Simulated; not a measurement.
# AlGaHO (sextet): correlated methods under varied settings

What do other methods and options give for AlGaHO (sextet) at this geometry, and how long do they take?

Method: the settings change from run to run; program: unnamed code, Gaussian basis.

26 further runs of the same task are left out: 5 for a known fault of the program, 13 that didn't finish, 8 set aside as unsound or not needed. Runs told in other sessions of the task aren't counted.

**1. What is computed**

The geometry is a PBE0/def2-TZVP stationary point (not a proven minimum) of the parent state, kept for this charge and spin. No spin-orbit coupling is included. The filled d shell of Ga may be among the frozen orbitals whatever the setting's name suggests.

4 atoms, charge 0, spin multiplicity 6.

Atoms are counted from 1 here; the program's logs count them from 0.

Bond lengths: Al1–Ga2 2.392 Å, Al1–H4 1.590 Å, Ga2–O3 1.833 Å. Angles: Ga2–Al1–H4 122.6°, Al1–Ga2–O3 162.4°.

Coordinates:

```xyz
4
AlGaHO
Al    0.0000   -0.2051    2.0325
Ga    0.0000    0.1118   -0.3388
O     0.0000   -0.2049   -2.1441
H     0.0000    1.0082    3.0599
```

**2. MP2 on UHF/cc-pVDZ**

in.yaml

```yaml
crystal:
  periodic: [false, false, false]
  atoms:
    - {symbol: Al, position_ang: [0.000000, -0.205088, 2.032524]}
    - {symbol: Ga, position_ang: [0.000000, 0.111802, -0.338783]}
    - {symbol: O, position_ang: [0.000000, -0.204871, -2.144071]}
    - {symbol: H, position_ang: [0.000000, 1.008195, 3.059873]}
basis:
  gaussian: {orbitals: cc-pVDZ, point_charges: [{charge: 1.00, position_ang: [2.625, -0.574, -0.922]}]}
magnetization: {spin_polarized: true, initial_magnetization: 5}
correlation: {method: mp2, electrons: outside_noble_gas}
accuracy: high
```

The run is started by

```bash
dft run in.yaml --threads 1 --pin off --events-out ev --progress --plain --max-ram 2393MiB
```

What it wrote:

```text
Functional definition: HF
  name "HF"
  cite "Fock, Z. Phys. 61, 126 (1930) doi:10.1007/BF01340294"
  parent pbe
  exchange = exact_x
  correlation = 0
1293 factors; integrals over basis functions are off by at most 4.4e-9 eV
mean field evaluation 1: about -60961.8265 eV, gradient 1.0e1 eV
mean field evaluation 2: about -60961.8959 eV, gradient 1.0e1 eV
mean field evaluation 4: about -60963.5459 eV, gradient 2.2e0 eV
mean field evaluation 8: about -60963.8019 eV, gradient 6.4e-1 eV
mean field evaluation 16: about -60963.9008 eV, gradient 1.3e-1 eV
mean field evaluation 32: about -60963.9009 eV, gradient 1.0e-1 eV
mean field evaluation 64: about -60963.9002 eV, gradient 9.9e-2 eV
mean field evaluation 96: about -60959.9888 eV, gradient 1.5e1 eV
mean field evaluation 128: about -60963.6202 eV, gradient 7.6e-1 eV
mean field evaluation 160: about -60961.8261 eV, gradient 1.0e1 eV
mean field evaluation 192: about -60963.9010 eV, gradient 7.9e-3 eV
mean field evaluation 224: about -60963.9010 eV, gradient 1.4e-6 eV
mean field -60963.93144992 eV, -2240.3831579477 hartree, gradient 4.5e-8 eV, S^2 8.835331; 20 other end points of the search recorded, 0 dependent functions left out
20 core orbitals not correlated, not the lowest: weight in the atoms' cores, before any rotation towards them, 0.499 or more for the frozen orbitals, at most 0.498 for the correlated occupied ones
reference -60963.93144992 eV, -2240.3831579477 hartree; 9, 4 occupied and 35, 40 virtual orbitals, 1293 factors
second order -4.88999694 eV of doubles, -0.00000000 eV of singles
Total energy: -60968.82144686 eV, -2240.5628620205 hartree
```

It took 13 s on 1 thread of Arm Neoverse V2, shared host; peak memory 0.25 GiB.

From the report: ⟨S²⟩ of the determinant 8.835 (pure sextet: 8.75).

**3. MP2 on UHF/STO-3G**

in.yaml, as its differences from that of step 2:

```diff
@@ -8,5 +8,4 @@
 basis:
-  gaussian: {orbitals: cc-pVDZ, point_charges: [{charge: 1.00, position_ang: [2.625, -0.574, -0.922]}]}
+  gaussian: {orbitals: STO-3G, point_charges: [{charge: 1.00, position_ang: [3.940, -0.929, 0.988]}]}
 magnetization: {spin_polarized: true, initial_magnetization: 5}
 correlation: {method: mp2, electrons: outside_noble_gas}
-accuracy: high
```

The command is unchanged.

What it wrote (excerpt; [...] marks lines left out):

```text
Functional definition: HF
  name "HF"
  cite "Fock, Z. Phys. 61, 126 (1930) doi:10.1007/BF01340294"
  parent pbe
[...]
351 factors; integrals over basis functions are off by at most 1.1e-4 eV
[...]
mean field -60254.77495653 eV, -2214.3221374992 hartree, gradient 2.2e-10 eV, S^2 8.788269; 10 other end points of the search recorded, 0 dependent functions left out
20 core orbitals not correlated, not the lowest: weight in the atoms' cores, before any rotation towards them, 0.019 or more for the frozen orbitals, at most 0.010 for the correlated occupied ones
reference -60254.77495653 eV, -2214.3221374992 hartree; 9, 4 occupied and 4, 9 virtual orbitals, 351 factors
second order -0.96562996 eV of doubles, -0.00000000 eV of singles
Total energy: -60255.74058649 eV, -2214.3576237456 hartree
```

Wall time 6.5 s (1 thread of Arm Neoverse V2, shared host).

From the report: ⟨S²⟩ of the determinant 8.788 (pure sextet: 8.75).

**4. MP2 on UHF/cc-pVDZ**

in.yaml, as its differences from that of step 3:

```diff
@@ -8,3 +8,3 @@
 basis:
-  gaussian: {orbitals: STO-3G, point_charges: [{charge: 1.00, position_ang: [3.940, -0.929, 0.988]}]}
+  gaussian: {orbitals: cc-pVDZ}
 magnetization: {spin_polarized: true, initial_magnetization: 5}
```

Launched as before.

What it wrote (excerpt; [...] marks lines left out):

```text
Functional definition: HF
  name "HF"
  cite "Fock, Z. Phys. 61, 126 (1930) doi:10.1007/BF01340294"
  parent pbe
[...]
675 factors; integrals over basis functions are off by at most 1.1e-3 eV
[...]
mean field -60963.07089899 eV, -2240.3515332844 hartree, gradient 2.5e-6 eV, S^2 8.789568; 22 other end points of the search recorded, 0 dependent functions left out
20 core orbitals not correlated, not the lowest: weight in the atoms' cores, before any rotation towards them, 0.816 or more for the frozen orbitals, at most 0.184 for the correlated occupied ones
reference -60963.07089899 eV, -2240.3515332844 hartree; 9, 4 occupied and 35, 40 virtual orbitals, 675 factors
second order -5.81500851 eV of doubles, -0.00000000 eV of singles
Total energy: -60968.88590750 eV, -2240.5652309056 hartree
```

It took 17 s on 1 thread of Arm Neoverse V2, shared host.

From the report: ⟨S²⟩ of the determinant 8.790 (pure sextet: 8.75).

**5. MP2 on ROHF/cc-pVDZ**

in.yaml, as its differences from that of step 4:

```diff
@@ -9,3 +9,4 @@
   gaussian: {orbitals: cc-pVDZ}
-magnetization: {spin_polarized: true, initial_magnetization: 5}
+magnetization: {spin_polarized: false, initial_magnetization: 5}
 correlation: {method: mp2, electrons: outside_noble_gas}
+output: {forces: true}
```

Same command.

What it wrote (excerpt; [...] marks lines left out):

```text
Functional definition: HF
  name "HF"
  cite "Fock, Z. Phys. 61, 126 (1930) doi:10.1007/BF01340294"
  parent pbe
[...]
675 factors; integrals over basis functions are off by at most 1.1e-3 eV
[...]
mean field -60962.81699029 eV, -2240.3422023116 hartree, gradient 2.8e-6 eV, S^2 8.750000; 18 other end points of the search recorded, 0 dependent functions left out
[...]
20 core orbitals not correlated, not the lowest: weight in the atoms' cores, before any rotation towards them, 0.705 or more for the frozen orbitals, at most 0.295 for the correlated occupied ones
reference -60962.81699029 eV, -2240.3422023116 hartree; 9, 4 occupied and 35, 40 virtual orbitals, 675 factors
second order -5.89120671 eV of doubles, -0.11413505 eV of singles
[...]
Total energy: -60968.82233206 eV, -2240.5628945510 hartree
Atom 0 at     0.000000    -0.205088     2.032524 Å, force     0.000000    -1.844768     1.813438 eV/Å
Atom 1 at     0.000000     0.111802    -0.338783 Å, force    -0.000000     1.078054    -0.643787 eV/Å
Atom 2 at     0.000000    -0.204871    -2.144071 Å, force     0.000000    -0.248001    -0.943886 eV/Å
Atom 3 at     0.000000     1.008195     3.059873 Å, force    -0.000000     1.014715    -0.225765 eV/Å
Dipole moment:    -0.000000     0.015322     0.200643 e Å
```

Wall time 19 s (1 thread of Arm Neoverse V2, shared host).

**6. MP2 on UHF/cc-pVDZ**

in.yaml, as its differences from that of step 5:

```diff
@@ -9,4 +9,4 @@
   gaussian: {orbitals: cc-pVDZ}
-magnetization: {spin_polarized: false, initial_magnetization: 5}
-correlation: {method: mp2, electrons: outside_noble_gas}
-output: {forces: true}
+magnetization: {spin_polarized: true, initial_magnetization: 5}
+correlation: {method: mp2, electrons: valence}
+scf: {lower_state_search: full}
```

Same command.

What it wrote (excerpt; [...] marks lines left out):

```text
Functional definition: HF
  name "HF"
  cite "Fock, Z. Phys. 61, 126 (1930) doi:10.1007/BF01340294"
  parent pbe
[...]
675 factors; integrals over basis functions are off by at most 1.1e-3 eV
[...]
mean field -60963.07089899 eV, -2240.3515332844 hartree, gradient 2.5e-6 eV, S^2 8.789568; 27 other end points of the search recorded, 0 dependent functions left out
15 core orbitals not correlated: weight in the atoms' cores, before any rotation towards them, 1.000 or more for the frozen orbitals, at most 0.000 for the correlated occupied ones
reference -60963.07089899 eV, -2240.3515332844 hartree; 14, 9 occupied and 35, 40 virtual orbitals, 675 factors
second order -6.30932050 eV of doubles, -0.00000000 eV of singles
Total energy: -60969.38021949 eV, -2240.5833965360 hartree
```

Run time: 20 s. Hardware: 1 thread of Arm Neoverse V2, shared host.

From the report: ⟨S²⟩ of the determinant 8.790 (pure sextet: 8.75).

**7. CCSD(T)/cc-pVDZ**

in.yaml, as its differences from that of step 6:

```diff
@@ -9,4 +9,5 @@
   gaussian: {orbitals: cc-pVDZ}
-magnetization: {spin_polarized: true, initial_magnetization: 5}
-correlation: {method: mp2, electrons: valence}
-scf: {lower_state_search: full}
+magnetization: {spin_polarized: false, initial_magnetization: 5}
+hamiltonian: {xc: {name: PBE0}}
+correlation: {method: ccsd_t, electrons: valence}
+output: {forces: true}
```

Same command.

What it wrote (excerpt; [...] marks lines left out):

```text
Functional definition: PBE0
  name "PBE0"
  cite "Adamo & Barone, J. Chem. Phys. 110, 6158 (1999) doi:10.1063/1.478522"
  cite "Perdew, Burke & Ernzerhof, Phys. Rev. Lett. 77, 3865 (1996) doi:10.1103/PhysRevLett.77.3865"
  parent pbe
[...]
675 factors; integrals over basis functions are off by at most 1.1e-3 eV
[...]
mean field -61016.97602448 eV, -2242.3325101080 hartree, gradient 1.3e-6 eV, S^2 8.750000; 8 other end points of the search recorded, 0 dependent functions left out
[...]
15 core orbitals not correlated: weight in the atoms' cores, before any rotation towards them, 1.000 or more for the frozen orbitals, at most 0.000 for the correlated occupied ones
reference -60961.94666906 eV, -2240.3102185963 hartree; 14, 9 occupied and 35, 40 virtual orbitals, 675 factors
second order -7.28902095 eV of doubles, -0.69488581 eV of singles
cycle   1  -7.88782497 eV  change    8.4e-2 eV  update   1.2e-1
[...]
cycle  32  -8.33217882 eV  change   -2.4e-9 eV  update   3.7e-8
perturbative correction -0.32026392 eV, -0.0117694818 hartree
[...]
Total energy: -60970.59911179 eV, -2240.6281900019 hartree
Atom 0 at     0.000000    -0.205088     2.032524 Å, force     0.000000    -2.080540     1.082405 eV/Å
Atom 1 at     0.000000     0.111802    -0.338783 Å, force    -0.000000     0.943087     0.043783 eV/Å
Atom 2 at     0.000000    -0.204871    -2.144071 Å, force    -0.000000    -0.253632    -1.322772 eV/Å
Atom 3 at     0.000000     1.008195     3.059873 Å, force     0.000000     1.391085     0.196584 eV/Å
Dipole moment:     0.000000     0.056311     0.220859 e Å
```

Run time: 70 s. Hardware: 1 thread of Arm Neoverse V2, shared host; peak memory 0.3 GiB.

From the report: correlation -8.6524 eV; T1 0.025; largest double amplitude 0.06. The orbitals are Kohn-Sham ones, so correlation energy and T1 don't compare with those on Hartree-Fock orbitals.

**8. BCCD(T)/def2-SVP**

in.yaml, as its differences from that of step 7:

```diff
@@ -8,6 +8,5 @@
 basis:
-  gaussian: {orbitals: cc-pVDZ}
+  gaussian: {orbitals: def2-SVP}
 magnetization: {spin_polarized: false, initial_magnetization: 5}
 hamiltonian: {xc: {name: PBE0}}
-correlation: {method: ccsd_t, electrons: valence}
-output: {forces: true}
+correlation: {method: bccd_t, electrons: outside_noble_gas, diis_vectors: 1}
```

Launched as before.

What it wrote (excerpt; [...] marks lines left out):

```text
Functional definition: PBE0
  name "PBE0"
  cite "Adamo & Barone, J. Chem. Phys. 110, 6158 (1999) doi:10.1063/1.478522"
  cite "Perdew, Burke & Ernzerhof, Phys. Rev. Lett. 77, 3865 (1996) doi:10.1103/PhysRevLett.77.3865"
  parent pbe
[...]
656 factors; integrals over basis functions are off by at most 8.0e-4 eV
[...]
mean field -61007.16570246 eV, -2241.9719874232 hartree, gradient 1.2e-7 eV, S^2 8.750000; 8 other end points of the search recorded, 0 dependent functions left out
[...]
20 core orbitals not correlated, not the lowest: weight in the atoms' cores, before any rotation towards them, 0.816 or more for the frozen orbitals, at most 0.180 for the correlated occupied ones
reference -60951.92595785 eV, -2239.9419642516 hartree; 9, 4 occupied and 40, 45 virtual orbitals, 656 factors
second order -6.63741231 eV of doubles, -0.54882390 eV of singles
cycle   1  -7.25081775 eV  change   -7.6e-2 eV  update   1.2e-1
[...]
cycle  64  -7.64196791 eV  change   -5.5e-6 eV  update   1.6e-5
perturbative correction -0.25035249 eV, -0.0092002843 hartree
Total energy: -60959.81827824 eV, -2240.2320016766 hartree
```

Wall time 34 s (1 thread of Arm Neoverse V2, shared host).

From the report: correlation -7.8923 eV; largest double amplitude 0.07.

**9. All runs side by side**

```csv
level,correlated,functions,energy (eV),time
MP2 on UHF/cc-pVDZ (beside a point charge),outside noble gas,64,-60968.8214,13 s
MP2 on UHF/STO-3G (beside a point charge),outside noble gas,33,-60255.7406,6.5 s
MP2 on UHF/cc-pVDZ,outside noble gas,64,-60968.8859,17 s
MP2 on ROHF/cc-pVDZ,outside noble gas,64,-60968.8223,19 s
MP2 on UHF/cc-pVDZ,valence,64,-60969.3802,20 s
CCSD(T)/cc-pVDZ (on PBE0 orbitals),valence,64,-60970.5991,70 s
BCCD(T)/def2-SVP (on PBE0 orbitals),outside noble gas,69,-60959.8183,34 s
```

**10. What came out**

```
quantity                                             value
    runs                                                 7
quickest  MP2 on UHF/STO-3G (beside a point charge), 6.5 s
 slowest          CCSD(T)/cc-pVDZ (on PBE0 orbitals), 70 s
```

What this shows: Total energies in different bases, with other cores or another treatment of relativity can't be set against each other. «valence» and «outside noble gas» are the program's key words; the logs give how many orbitals each freezes, and for Ga to Kr the 3d shell needn't follow the word's plain sense. CCSD(T)/cc-pVDZ (on PBE0 orbitals) took 11 times as long as MP2 on UHF/STO-3G (beside a point charge); the jobs differ in more than the method.
